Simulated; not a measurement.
**In2Ni3S2 (R-3m): relaxation of cell and ions, by script**

What cell does In2Ni3S2 (R-3m) relax to? A script is to give a relaxation of cell and ions; the system is In2Ni3S2 (R-3m).

All numbers are computed with the Python package of the program. Level of theory: DFT r2SCAN, plane waves, norm-conserving potentials.

### Step 1. Starting point

The structure is trigonal, space group R-3m (No. 166). The conventional cell has a = 5.378 Å, b = 5.378 Å, c = 13.482 Å, α = 90.00°, β = 90.00°, γ = 120.00°. Around In (site symmetry -3m) lie 6 Ni at 2.69 Å and 2 S at 3.01 Å. In (site symmetry -3m) has 6 Ni at 2.73 Å as nearest neighbours. Ni (site symmetry 2/m) is surrounded by 2 S at 2.15 Å. Around S (site symmetry 3m) lie 3 Ni at 2.15 Å and 1 In at 3.01 Å.

The script holds or builds the structure itself.

### Step 2. The script

Contents of in2ni3s2_vcrelax.py:

```python
# -*- coding: utf-8 -*-
'''Relax cell and ions of In2Ni3S2.'''

import json
import warnings

import dft as az
from ase import Atoms
from ase.data import atomic_numbers
from ase.io import write
import numpy as np
from pymatgen.core import Lattice, Structure
from pymatgen.io.ase import AseAtomsAdaptor
import spglib

def edges_and_angles(cell):
    cell = np.asarray(cell)
    a, b, c = np.linalg.norm(cell, axis=1)
    cosines = cell[1] @ cell[2] / (b * c), cell[0] @ cell[2] / (a * c), cell[0] @ cell[1] / (a * b)
    return (a, b, c, *np.degrees(np.arccos(cosines)))


def main():
    warnings.simplefilter('ignore', az.DeckWarning)

    pmg_structure = Structure(
        Lattice([(2.688842, 1.552404, 4.494035), (-2.688842, 1.552404, 4.494035), (0.0, -3.104808, 4.494035)]),
        ['In', 'In', 'Ni', 'Ni', 'Ni', 'S', 'S'],
        [
            (0.5, 0.5, 0.5),
            (0.0, 0.0, 0.0),
            (0.5, 0.0, 0.0),
            (0.0, 0.5, 0.0),
            (0.0, 0.0, 0.5),
            (0.723081, 0.723081, 0.723081),
            (0.276919, 0.276919, 0.276919),
        ],
    )
    structure = az.Crystal.from_ase(AseAtomsAdaptor.get_atoms(pmg_structure)).moments(Ni=1.0)

    # a pressure is positive in compression
    setup = structure.calculation()
    setup = setup.scf(tolerance=1e-05).spin(az.SpinTreatment.COLLINEAR)
    setup = setup.mixing('anderson')
    setup = setup.pseudopotentials('nc')
    setup = setup.kpoints(5, center='monkhorst-pack').occupations('cold', width=0.02)
    setup = setup.functional('r2scan')
    setup = setup.relax(force_tolerance=0.05, max_steps=60, max_displacement=0.1, pressure=1)
    out = setup.run(events_out='in2ni3s2.ndjson')
    with open('in2ni3s2.ndjson') as stream:
        events = [json.loads(line) for line in stream]
    steps = [e['data'] for e in events if e['event'] == 'relax_step']
    summary = out.report
    print('step   energy (eV)     max comp. (eV/A)   P (GPa)  SCF')
    for s in steps:
        print(f'{s["step"]:4d} {s["lagrangian_ev"]:15.5f} {s["allowed_force_max_ev_ang"]:12.4f} {s["pressure_gpa"]:10.3f} {s["n_scf"]:5d}')

    first, last = steps[0], steps[-1]
    symbols = [site.symbol for site in out.lattice.sites]
    print(f'energy gained {first["lagrangian_ev"] - last["lagrangian_ev"]:.4f} eV in {len(steps) - 1} steps')
    for label, vectors in (('before', first['cell_ang']), ('after', out.lattice.cell_ang)):
        print(label, 'a b c (A) {:.4f} {:.4f} {:.4f}  angles {:.2f} {:.2f} {:.2f}'.format(*edges_and_angles(vectors)), f' V = {abs(np.linalg.det(vectors)):.3f} A^3')
    print('final stress xx yy zz (GPa, compression positive):', np.round(np.diag(summary['stress_gpa']), 3) + 0.0)

    change = np.array(last['positions_ang']) @ np.linalg.inv(last['cell_ang']) - np.array(first['positions_ang']) @ np.linalg.inv(first['cell_ang'])
    moved = np.linalg.norm(change @ np.array(last['cell_ang']), axis=1)
    print('displacement within the cell, strain taken out (A):', ' '.join(f'{s}:{d:.3f}' for s, d in zip(symbols, moved)))

    fractions = [site.position_frac for site in out.lattice.sites]
    numbers = [atomic_numbers[s] for s in symbols]
    for tolerance in (1e-3, 1e-2, 1e-1):
        print(f'space group at {tolerance} A:', spglib.get_spacegroup((out.lattice.cell_ang, fractions, numbers), symprec=tolerance))

    print('atom   start x y z (A)              end x y z (A)')
    for symbol, a, b in zip(symbols, first['positions_ang'], last['positions_ang']):
        print(f'{symbol:3s}', ' '.join(f'{v:8.4f}' for v in a), '  ', ' '.join(f'{v:8.4f}' for v in b))

    relaxed = Atoms(symbols, positions=[site.position_ang for site in out.lattice.sites], cell=out.lattice.cell_ang, pbc=True)
    write('relaxed.extxyz', relaxed, format='extxyz')

    print(f'free energy      {summary["free_energy_ev"]:.5f} eV')
    print(f'per atom         {summary["free_energy_ev"] / len(out.lattice.sites):.5f} eV')
    print(f'SCF iterations   {summary["n_iterations"]}  (converged: {summary["converged"]})')


if __name__ == '__main__':
    main()
```

### Step 3. The input behind the calls

The package turns the script's settings into the engine's input:

```yaml
crystal:
  lattice:
    - [2.688842, 1.552404, 4.494035]
    - [-2.688842, 1.552404, 4.494035]
    - [0.0, -3.104808, 4.494035]
  atoms:
    - { symbol: In, position: [0.5, 0.5, 0.5] }
    - { symbol: In, position: [0.0, 0.0, 0.0] }
    - { symbol: Ni, position: [0.5, 0.0, 0.0] }
    - { symbol: Ni, position: [0.0, 0.5, 0.0] }
    - { symbol: Ni, position: [0.0, 0.0, 0.5] }
    - { symbol: S, position: [0.723081, 0.723081, 0.7230809999999999] }
    - { symbol: S, position: [0.276919, 0.276919, 0.276919] }
kpoints:
  mp_grid:
    grid: [5, 5, 5]
    shift: [0.0, 0.0, 0.0]
hamiltonian:
  xc: r2scan
  pseudopotentials:
    kind: nc
magnetization:
  spin_polarized: true
  per_species:
    Ni: 1.0
scf:
  convergence:
    dr2_threshold: 1.0e-05
  mixing:
    algorithm: anderson
  occupations:
    method: cold
    width: 0.02
relax:
  f_tol: 0.05
  max_steps: 60
  max_displacement: 0.1
  cell:
    p_target: 1.0
```

### Step 4. Launch

Started as:

```console
$ python in2ni3s2_vcrelax.py
```

What it wrote:

```text
RunWarning: the starting moments were not kept: the SCF closed with an absolute magnetisation of 2.9e-1 μB, where they sum to 3 μB in size (3 sites). That is at most 0.1 of that sum. The system's moment may be that small; this SCF shows only that its start led to no larger one. To try another start: change the starting moments (crystal.atoms[].spin, magnetization.per_species, [...]
step   energy (eV)     max comp. (eV/A)   P (GPa)  SCF
   1    -19909.65156       0.0217      0.051    17
   2    -19909.64545       0.0511      1.159     8
   3    -19909.64818       0.0009      0.995     5
   4    -19909.64820       0.0061      1.008     3
   5    -19909.64814       0.0060      1.009     2
energy gained -0.0034 eV in 4 steps
before a b c (A) 5.4623 5.4623 5.4623  angles 58.98 58.98 58.98  V = 112.553 A^3
after a b c (A) 5.4509 5.4509 5.4509  angles 58.81 58.81 58.81  V = 111.418 A^3
final stress xx yy zz (GPa, compression positive): [0.995 0.995 1.038]
displacement within the cell, strain taken out (A): In:0.000 In:0.000 Ni:0.000 Ni:0.000 Ni:0.000 S:0.005 S:0.005
space group at 0.001 A: R-3m (166)
space group at 0.01 A: R-3m (166)
space group at 0.1 A: R-3m (166)
atom   start x y z (A)              end x y z (A)
In    0.0000   0.0000   6.7411     -0.0000  -0.0000   6.7353
In    0.0000   0.0000   0.0000     -0.0000  -0.0000   0.0000
Ni    1.3444   0.7762   2.2470      1.3382   0.7726   2.2451
Ni   -1.3444   0.7762   2.2470     -1.3382   0.7726   2.2451
Ni    0.0000  -1.5524   2.2470     -0.0000  -1.5452   2.2451
S     0.0000   0.0000   9.7487     -0.0000   0.0000   9.7353
S     0.0000   0.0000   3.7335     -0.0000  -0.0000   3.7352
free energy      -19909.64814 eV
per atom         -2844.23545 eV
SCF iterations   2  (converged: True)
```

(Warnings from the package without file and line, shortened, repeats left out.)

Wall time 36 min (1 thread of Arm Neoverse N1, shared host); peak memory 2.6 GiB.

File relaxed.extxyz afterwards:

```xyz
7
Lattice="2.676402015688192 1.5452214242172346 4.490175323415282 -2.676402015688192 1.5452214242172346 4.490175323415282 -2.3281920652776576e-33 -3.0904428484344693 4.490175323415282" Properties=species:S:1:pos:R:3 pbc="T T T"
In      -0.00000000      -0.00000000       6.73526299
In      -0.00000000      -0.00000000       0.00000000
Ni       1.33820101       0.77261071       2.24508766
Ni      -1.33820101       0.77261071       2.24508766
Ni      -0.00000000      -1.54522142       2.24508766
S       -0.00000000       0.00000000       9.73528231
S       -0.00000000      -0.00000000       3.73524366
```

### Step 5. What the engine kept of the run

The report of the run holds:

```
                                    item         value
                       SCF cycles in all            35
                         k-points solved            19
                             plane waves         13299
                                   bands            57
                       valence electrons            92
                        free energy (eV)  -19909.64814
                        Fermi level (eV)        13.134
pressure (GPa; positive when compressed)          1.01
```

### Step 6. How the relaxation went

Step by step:

```
step  energy from step 1 (eV/cell)  largest force component (eV/Å)  pressure (GPa)  volume (Å³)
   1                        0.0000                          0.0217            0.05       112.55
   2                        0.0061                          0.0511            1.16       111.10
   3                        0.0034                          0.0009            1.00       111.42
   4                        0.0034                          0.0061            1.01       111.42
   5                        0.0034                          0.0060            1.01       111.42
```

Step 1 is the start. Step 5 repeats the geometry before it on a plane-wave basis chosen anew for that cell, so its energy need not be comparable with the rows above.

Lengths and angles in the start's conventional setting:

«Before» is this run's own start.

|  | before | after | change |
| --- | --- | --- | --- |
| a (Å) | 5.378 | 5.353 | -0.5 % |
| b (Å) | 5.378 | 5.353 | -0.5 % |
| c (Å) | 13.482 | 13.471 | -0.1 % |
| volume (Å³/atom) | 16.08 | 15.92 | -1.0 % |
| shortest distance (Å) | 2.149 | 2.147 | -0.1 % |
| space group (0.01 Å) | R-3m | R-3m | same |

The run keeps the 12 symmetry operations of the start, so it could not have lowered the symmetry.

Under a set pressure the enthalpy E + pV is minimised, so E itself may rise.

### Step 7. Summary of results

| quantity | value |
| --- | --- |
| free energy | -19909.6481 eV (-2844.2354 eV/atom) |
| moment, net / absolute | 0.19 / 0.29 μB per cell |
| moves of the relaxation | 3 |
| last largest force component | 0.0060 eV/Å |
| relaxed conventional cell | a = 5.353 Å, b = 5.353 Å, c = 13.471 Å, α = 90.00°, β = 90.00°, γ = 120.00° |
| space group at the end | R-3m |

Over 3 moves the cell shrank by 1.0 % in volume under the 1 GPa asked, and the space group stayed R-3m. What to keep in mind:
- The SCF didn't keep the moments it started from (some shrank, vanished or turned); what is printed is the state reached.
- Such functionals run on norm-conserving files made under PBE, which can move pressures by some GPa.
- Part of the cell is held or a pressure is applied, so the end point needn't be the zero-pressure lattice.
- At a fixed pressure a relaxation lowers the enthalpy F + PV, while F alone can rise.
- The mesh is modest for a metal, so energies can be off by several to tens of meV an atom and pressures by half a GPa or more; differences at equal mesh fare better.
- Energies along a relaxation are free energies. Rows at an unchanged volume are solved on a plane-wave basis chosen afresh for that cell, so the energy jumps there and such rows are no steps of the walk.
- The program warned that this SCF threshold is loose for forces or stresses.
- Edges and angles that the script prints are those of the cell as typed, here a primitive one.
- Symmetry holds the cell in this phase, whether or not it is the stable one at this pressure.
- r2SCAN tends to overestimate the moments of itinerant magnets.
- The structure comes from a database of computed cells and needn't be a stable or known phase. The starting moments were not kept in at least one run, so it stands on a weaker or other magnetic state than the one typed.
